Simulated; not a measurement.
## NaAlO3 under changes of volume

One of the cells (10.584 Å³/atom); the others are scaled copies at fixed shape and fractional positions:

```
CELL_PARAMETERS angstrom
3.75438 0.00000 0.00000
0.00000 3.75438 0.00000
0.00000 0.00000 3.75438
ATOMIC_POSITIONS crystal
Al 0.50000 0.50000 0.50000
Na 0.00000 0.00000 0.00000
O 0.00000 0.50000 0.50000
O 0.50000 0.00000 0.50000
O 0.50000 0.50000 0.00000
```

The cell comes from a database or a generator and needn't be the stable form of this composition.

```yaml
Program: an electronic-structure code
Functional: PBEsol
Potentials_or_basis: built-in PAW
Cutoff: "420 eV (not typed: the program's choice for these potentials)"
k_mesh: 7 × 7 × 7
Occupations: fermi-dirac, width 0.05 eV
Spin: no spin polarisation
```

```csv
volume (Å³/atom),energy over the lowest point (meV/atom),pressure (GPa)
9.949,1.82,3.0
10.161,0.00,0.0
10.372,1.90,-2.8
10.584,7.42,-5.2
10.796,15.84,-7.5
11.007,27.13,-9.4
11.219,?,?
```

Q: What does the run at 11.219 Å³/atom give?

A: Energy over the lowest point 40.97 meV/atom; pressure -11.2 GPa.

Worked out: A Birch-Murnaghan fit of order 3 (a polynomial in V^(-2/3)) to the other rows has its minimum at 10.15 Å³/atom with B0 = V·E''(V) = 139 GPa and B' = 4.1. It gives 40.93 meV/atom at 11.219 Å³/atom, against the run's 40.97, and -dE/dV = -11.3 GPa, against -11.2.

Energies are extrapolated to zero smearing.

Caveats: the PAW data sets come from PBE, with cores solved anew for the run's functional, which leaves a small shift of forces and pressure.

Time and hardware: 7 timed runs behind this (PBEsol single point; inputs of 5 atoms) needed 1.7 to 3.2 s of wall time each (median 2.4 s), on one thread of Intel Xeon at 2.3 GHz. Launch command: `dft run input.yaml --threads 1 --pin off --max-ram 3584MiB --backend cpu --events-out ev --progress --plain --runs-dir out`. The hosts were shared, and the program was a development build.
